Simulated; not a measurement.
# IrRu3: where the electrons are, part 3 of 3

For IrRu3 at its listed geometry, this session asks how the density differs from that of free atoms, which states sit where, how expansion changes the bonding charge and how the density follows a moved atom.

DFT PBEsol, scalar-relativistic, plane waves, PAW. The steps go on from the part before.

### Step 6. Moving Ru2 by 0.15 Å

The shift is (0.150, 0.000, 0.000) Å; all periodic copies of the atom move with it.

Input file input.yaml:

```yaml
crystal:
  lattice:
    - [5.4246004795, 0.0, 0.0]
    - [-2.7123002397, 4.6978418206, 0.0]
    - [0.0, 0.0, 4.30798914]
  atoms:
    - { symbol: Ru, position: [0.16581254, 0.33162508, 0.25] }
    - { symbol: Ru, position: [0.696026726, 0.83418746, 0.25] }
    - { symbol: Ru, position: [0.16581254, 0.83418746, 0.25] }
    - { symbol: Ru, position: [0.83418746, 0.66837492, 0.75] }
    - { symbol: Ru, position: [0.33162508, 0.16581254, 0.75] }
    - { symbol: Ru, position: [0.83418746, 0.16581254, 0.75] }
    - { symbol: Ir, position: [0.33333333, 0.66666667, 0.75] }
    - { symbol: Ir, position: [0.66666667, 0.33333333, 0.25] }
basis:
  ecutwfc: 420
  fft_grid_basis: typed
kpoints:
  mp_grid: { grid: [9, 9, 8] }
hamiltonian:
  xc: pbesol
  pseudopotentials: { kind: paw }
scf:
  occupations: { method: gaussian, width: 0.05 }
output:
  forces: true
  stress: true
  eigenvalues: true
  bader: true
  write_density: true
  volumetric_format: npy
```

Launch:

```sh
> dft run input.yaml --threads 2 --pin off --max-ram 4096MiB --backend cpu --events-out ev --progress --plain --runs-dir out
```

Log:

```text
Warning: RAYON_NUM_THREADS=2 ignored (pool sized by the plan → 2); use --threads N
Engine: dft, aarch64-unknown-linux-gnu
Pseudopotentials: kind: paw
Pseudopotential: Ru, paw, valence charge 16, recommended cutoff 420 eV (normal), Ru.paw
Pseudopotential: Ir, paw, valence charge 17, recommended cutoff 420 eV (normal), Ir.paw
Functional definition: PBEsol
  exchange = pbesol_x
  correlation = pbesol_c
Crystal: 8 atoms, lattice volume = 109.784 Å³
Basis set: ecut = 420 eV, 2109 PW (Γ), exchange–correlation on 80×80×60 points (8 copies of the dense FFT grid, shifted against one another)
Bands: 78, of which v1, the nominal top of the filled ones, is band 65 counted from 1 (64 counted from 0)
Symmetry: 2 space group operations
Space group: Pm (ITA 6), of the structure as read, at distance tolerance 4.8e-5 Å
k-points: 205 of 648 (time reversal used)
Non-local potential: Ru, projectors of the file, l = 0: 3, l = 1: 2, l = 2: 2, l = 3: 1
Non-local potential: Ir, projectors of the file, l = 0: 3, l = 1: 2, l = 2: 2, l = 3: 1
PAW form: soft (Blöchl's): semilocal exchange-correlation on the pseudo side does not see the compensation charge
PAW frozen core: Ru, regenerated for the run's functional, and the local potential with it (the file was generated under x = pbe(κ = 0.804, μ = 0.2195149727645171), c = pbe(β = 0.06672455060314922))
PAW frozen core: Ir, regenerated for the run's functional, and the local potential with it (the file was generated under x = pbe(κ = 0.804, μ = 0.2195149727645171), c = pbe(β = 0.06672455060314922))
PAW one-centre angular grid: Ru, 590 points (default); XC on 64 Gauss nodes
PAW one-centre angular grid: Ir, 590 points (default); XC on 64 Gauss nodes
Initial density: superposition of atomic densities (neutral atoms: chi_scale 0, normalization atom), corrected by the library's trained network
Initial wavefunctions: pseudopotential atomic-orbital guess
Functional: x = pbesol(κ = 0.804, μ = 0.12345679012345678), c = pbesol(β = 0.046)
SCF iter   1: F=—  HF=-58497.364389 eV  |F-HF|=—  |Δ(HF+E_count)|=         —  Δρ=1.16e-2  dr2=9.47e-2  ethr=1.77e-3  ⟨swp⟩=5.6  Hψ=49947  notcnv=0  defer=26
preconditioner: auto → Kerker (q_TF=auto, 2.806 Å⁻¹)  [metal: Δε(μ)=0.003 eV  Ē_g=5.401 eV  σ=0.050 eV  W_gap=0.03  n_scr=44 (ndim 8)  ℏωp=28.8 eV  f_vac=0.000  D(μ)=5.23/eV (n_scr^D=46)]
SCF iter   2: F=—  HF=-58497.351805 eV  |F-HF|=—  |Δ(HF+E_count)|=   1.26e-2  Δρ=5.84e-3  dr2=2.13e-2  ethr=7.28e-5  ⟨swp⟩=2.7  Hψ=30744  notcnv=0  defer=921
SCF iter   3: F=—  HF=-58497.348219 eV  |F-HF|=—  |Δ(HF+E_count)|=   3.59e-3  Δρ=8.74e-4  dr2=4.33e-4  ethr=1.64e-5  ⟨swp⟩=2.0  Hψ=23240  notcnv=0  defer=921
SCF iter   4: F=—  HF=-58497.348292 eV  |F-HF|=—  |Δ(HF+E_count)|=   7.29e-5  Δρ=1.07e-4  dr2=1.47e-5  ethr=3.33e-7  ⟨swp⟩=2.6  Hψ=27104  notcnv=0  defer=921
SCF iter   5: F=—  HF=-58497.348225 eV  |F-HF|=—  |Δ(HF+E_count)|=   6.68e-5  Δρ=3.13e-5  dr2=1.05e-6  ethr=1.13e-8  ⟨swp⟩=2.3  Hψ=25059  notcnv=0  defer=922
SCF iter   6: F=-58497.348225 eV  HF=-58497.348225 eV  |F-HF|=4.78e-8  |Δ(HF+E_count)|=   2.54e-7  Δρ=8.49e-6  dr2=8.45e-8  ethr=7.69e-11  ⟨swp⟩=7.6  Hψ=62976  notcnv=0
SCF 1 converged in 6 iterations: F = -58497.348225 eV  dr2 = 8.45e-8
SCF converged after 6 iterations
Free energy (F): -58497.348225 eV
Harris-Foulkes:  -58497.348225 eV  (|F-HF|=4.78e-8)
Internal energy: -58497.341604 eV  (E = F + TS)
E sigma→0 (E₀):  -58497.344915 eV
Entropy (-TS):   -0.006620 eV (-0.828 meV/atom)
Fermi energy:    24.060251 eV
--- Per-component energies (eV) ---
  E_band       = -506.241409
  E_kinetic    = 4327.734706
  E_local      = -9704.965444  (includes V_loc(G=0)·N_el)
  E_nonlocal   = 2219.723957
  E_hartree    = 3242.569072
  E_xc         = -1669.993943
  E_vxc        = -2031.710339  (∫ρ·V_xc dr)
  E_paw        = -38573.239384  (= ΣΔE_a)
  E_vpaw       = -1802.149564  (= ΣTr[D̂ρ^β])
  E_aug_tail   = -0.001082  (compensation charges beyond the density's cutoff)
  E_ewald      = -18341.219831
  E_core_change = 2.050345  (= ΣΔE_core)
  E_smearing   = -0.006620  (= −TS)
  E_closure    = 0.000000  (closes the sum)
  Σ components = -58497.348225   (vs F -58497.348225, Δ=0.00e0)
--- Forces (eV/Å), atoms counted from 1 ---
  atom   1  Ru     0.20343988     0.18246230     0.00000000
  atom   2  Ru    -2.14737844     0.04516141     0.00000000
  atom   3  Ru     0.63000855    -0.02195883     0.00000000
  atom   4  Ru     0.42481645    -0.18606245     0.00000000
  atom   5  Ru     0.04482863     0.03656958     0.00000000
  atom   6  Ru     0.14724745     0.03160415     0.00000000
  atom   7  Ir     0.51012527     0.22356400     0.00000000
  atom   8  Ir     0.18692121    -0.31134385     0.00000000
  max |Σ_I F_I| component: 8.98e-6 eV/Å
--- Stress (GPa, compression-positive) ---
       -3.773299      -0.353409       0.000000
       -0.353409      -4.695966       0.000000
        0.000000       0.000000      -7.171627
  P = ⅓ Tr σ = -5.2136 GPa (-52.136 kbar)
--- Band table (eV; the first three rows and the last of 205) ---
  k-point 0: bands = ["-68.7262", "-68.6911", "-49.1491", "-49.0354", "-49.0197", "-49.0016", "-48.9561", "-48.9512", "-25.5982", "-25.5750", "-25.5635", "-25.5425", "-25.5384", "-25.5210", "-19.5345", "-19.5179", "-19.3365", "-19.2679", "-19.2494", "-19.2161", "-19.2125", "-19.1742", "-19.1624", "-19.0017", "-18.8686", "-18.8356", "-18.7547", "-18.7380", "-18.7265", "-18.7197", "-18.7133", "-18.7098", "14.9821", "17.0920", "17.3731", "17.3938", "17.4943", "17.8481", "17.9360", "18.0228", "18.1080", "18.1620", "18.2238", "20.4324", "20.4614", "20.8242", "20.9985", "21.0726", "21.1131", "21.3610", "21.5481", "21.5779", "21.6989", "21.7248", "21.7434", "21.8070", "21.8304", "21.9499", "22.1649", "22.2373", "22.2438", "22.4783", "24.6951", "24.7958", "25.0556", "25.1583", "25.2033", "25.2952", "25.6038", "25.6070", "25.6179", "25.6599", "25.7029", "25.7718", "27.6301", "27.7461", "27.8199", "29.2039"]
  k-point 1: bands = ["-68.7262", "-68.6911", "-49.1438", "-49.0325", "-49.0177", "-49.0068", "-48.9590", "-48.9534", "-25.5976", "-25.5753", "-25.5638", "-25.5423", "-25.5390", "-25.5215", "-19.5333", "-19.5156", "-19.3340", "-19.3139", "-19.3042", "-19.2211", "-19.1970", "-19.1293", "-19.1110", "-18.9916", "-18.8581", "-18.8303", "-18.7559", "-18.7407", "-18.7371", "-18.7331", "-18.7194", "-18.7121", "15.1530", "17.0504", "17.4381", "17.4639", "17.4993", "17.5244", "17.5655", "17.6046", "18.6558", "18.7258", "18.8080", "20.1899", "20.2789", "20.3513", "20.7137", "20.8618", "20.9263", "20.9818", "21.0364", "21.0683", "21.5800", "21.6781", "21.8570", "22.1321", "22.1809", "22.4505", "22.6578", "22.8840", "22.9787", "23.1329", "24.0946", "24.8137", "25.0399", "25.0727", "25.1071", "25.2552", "25.4135", "25.4643", "25.5165", "25.6040", "25.6140", "25.7007", "27.3379", "27.4493", "27.5390", "29.1277"]
  k-point 2: bands = ["-68.7262", "-68.6911", "-49.1290", "-49.0248", "-49.0225", "-49.0111", "-48.9670", "-48.9593", "-25.5962", "-25.5761", "-25.5644", "-25.5418", "-25.5404", "-25.5226", "-19.5313", "-19.5048", "-19.3871", "-19.3602", "-19.2733", "-19.2594", "-19.2505", "-19.0267", "-19.0057", "-18.9628", "-18.8421", "-18.8309", "-18.8104", "-18.7647", "-18.7545", "-18.7390", "-18.7185", "-18.7109", "15.6308", "16.8988", "17.2327", "17.2466", "17.5114", "17.6317", "17.6405", "17.7821", "19.1404", "19.2158", "19.2977", "19.3457", "19.4050", "19.4603", "20.8072", "20.8477", "20.9015", "21.0563", "21.1337", "21.3279", "21.3755", "21.4442", "21.9175", "22.2708", "22.3240", "22.8159", "22.9925", "23.1839", "24.2063", "24.3322", "24.4023", "24.4678", "24.5373", "24.6723", "24.8336", "24.9570", "25.3292", "25.3654", "25.4272", "25.5691", "25.5874", "25.6597", "26.5136", "26.6127", "26.7346", "28.7581"]
  k-point 204: bands = ["-68.7262", "-68.6911", "-49.0742", "-49.0407", "-49.0236", "-49.0000", "-48.9986", "-48.9780", "-25.5941", "-25.5737", "-25.5576", "-25.5400", "-25.5375", "-25.5177", "-19.4253", "-19.4238", "-19.3959", "-19.3390", "-19.3186", "-19.2709", "-19.0346", "-19.0142", "-18.9799", "-18.9544", "-18.9200", "-18.9131", "-18.8481", "-18.8272", "-18.8165", "-18.7867", "-18.7715", "-18.7587", "17.5850", "17.6687", "18.1063", "18.1544", "18.2074", "18.2601", "18.4329", "18.4338", "19.3125", "19.4342", "19.5893", "19.6005", "19.6526", "19.6645", "19.8137", "19.8871", "20.7975", "20.8394", "20.9875", "21.0159", "21.2580", "21.2998", "21.5816", "21.6310", "21.7965", "21.8739", "22.2725", "22.3456", "22.3599", "22.4772", "22.7352", "22.8966", "24.1597", "24.1820", "24.6339", "24.6394", "24.9635", "24.9997", "25.2453", "25.2698", "25.4455", "25.4676", "25.7535", "25.8058", "27.2831", "27.2919"]
--- Bader charges: 8 sites ---
  site symbol  charge [e]  shift [e]
     0     Ru      0.1296     0.0002
     1     Ru      0.1254     0.0001
     2     Ru      0.1304     0.0002
     3     Ru      0.1273     0.0002
     4     Ru      0.1254     0.0002
     5     Ru      0.1254     0.0002
     6     Ir     -0.3847     0.0004
     7     Ir     -0.3788     0.0006
  estimated error of the sums over rays = 6.6e-4 e
```

Run time: 3.2 min. Hardware: 2 threads of Arm Neoverse N1, shared host; peak memory 1.3 GiB.

Change of the density less the rigid motion of the neutral atom's own density.

About 0.20 e is rearranged in the cell. 

The force on it changes by 2.13 eV/Å along the move, against it: a stiffness of about 14 eV/Å² for this sublattice shift.

### Step 7. What came out

The summary covers parts 1 to 3.

| quantity | value |
| --- | --- |
| gap on the mesh | none (metal) |
| pressure | -6.1 GPa |
| Bader charges | Ru +0.12, Ir -0.38 e |
| the states at the Fermi level | Ru 4d (80 %) and Ir 5d (20 %) |
| at 106 % volume | -22.7 GPa, gap none (metal), Bader Ru +0.13, Ir -0.38 e |
| stiffness against the shift of Ru2 | 14.2 eV/Å² |

What this shows: Ru–Ru (2.66 Å): Δρ is +0.08 e/Å³ at the midpoint. Ir–Ru (2.67 Å): Δρ is +0.07 e/Å³ at the midpoint. Ru–Ru goes from 2.66 to 2.71 Å with the volume, and the deformation density at its midpoint stays at +0.08 e/Å³. The runs treat Ir without spin-orbit coupling.
